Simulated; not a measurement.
Mg2TeS:

```
CELL_PARAMETERS angstrom
2.15477 1.24406 7.08151
-2.15477 1.24406 7.08151
0.00000 -2.48811 7.08151
ATOMIC_POSITIONS crystal
Te 0.87690 0.87690 0.87690
S 0.37388 0.37388 0.37388
Mg 0.48995 0.48995 0.48995
Mg 0.00928 0.00928 0.00928
```

The cell comes from a database or a generator and needn't be the stable form of this composition.

* Program: an electronic-structure code
* Task: single point
* Functional: PBEsol
* Potentials or basis: built-in PAW
* Cutoff: 420 eV (not typed: the program's choice for these potentials)
* k mesh: 7 × 7 × 7
* Occupations: fermi-dirac, width 0.05 eV
* Spin: no spin polarisation

On this cell: pressure -1.3 GPa; largest force 0.031 eV/Å; band gap on the k mesh 1.38 eV, direct.

The same run follows on a disturbed copy (atoms moved at random, drawn with an rms of 0.05 Å):

```xyz
4
Lattice="2.1548 1.2441 7.0815 -2.1548 1.2441 7.0815 0.0000 -2.4881 7.0815" Properties=species:S:1:pos:R:3 pbc="T T T"
Te    0.0036   -0.0029   18.5558
S    -0.0067   -0.0042    7.9407
Mg    0.0361    0.0203   10.3916
Mg   -0.0175   -0.0064    0.1850
```

What changes?

The energy moves by +4.6 meV/atom; pressure -1.1 GPa; largest force 0.438 eV/Å; band gap on the k mesh 1.38 eV, direct.

Forces in eV/Å, atoms in the order of the input:
```
Te   0.150  0.113  0.395
S   -0.018  0.000 -0.178
Mg  -0.167 -0.121 -0.102
Mg   0.036  0.008 -0.115
```

Stress tensor (GPa, compression positive):
```
-1.17 -0.22  0.15
-0.22 -0.82  0.13
 0.15  0.13 -1.39
```

Caveats: odd divisions of the mesh miss points on the zone boundary, where band edges often lie, so the gap on the mesh can be too wide; spin-orbit coupling is left out, which moves the levels of the heavy elements; the PAW data sets come from PBE, with cores solved anew for the run's functional, which leaves a small shift of forces and pressure.

A k mesh can miss the band edges.

Time and hardware: of two timed runs behind this (PBEsol single point; inputs of 4 atoms), the shorter took 9.4 s of wall time and the longer 23 s, on one thread of Intel Xeon at 2.3 GHz. Launch command: `dft run input.yaml --threads 1 --pin off --max-ram 3584MiB --backend cpu --events-out ev --progress --plain --runs-dir out`. The hosts were shared, and the program was a development build.
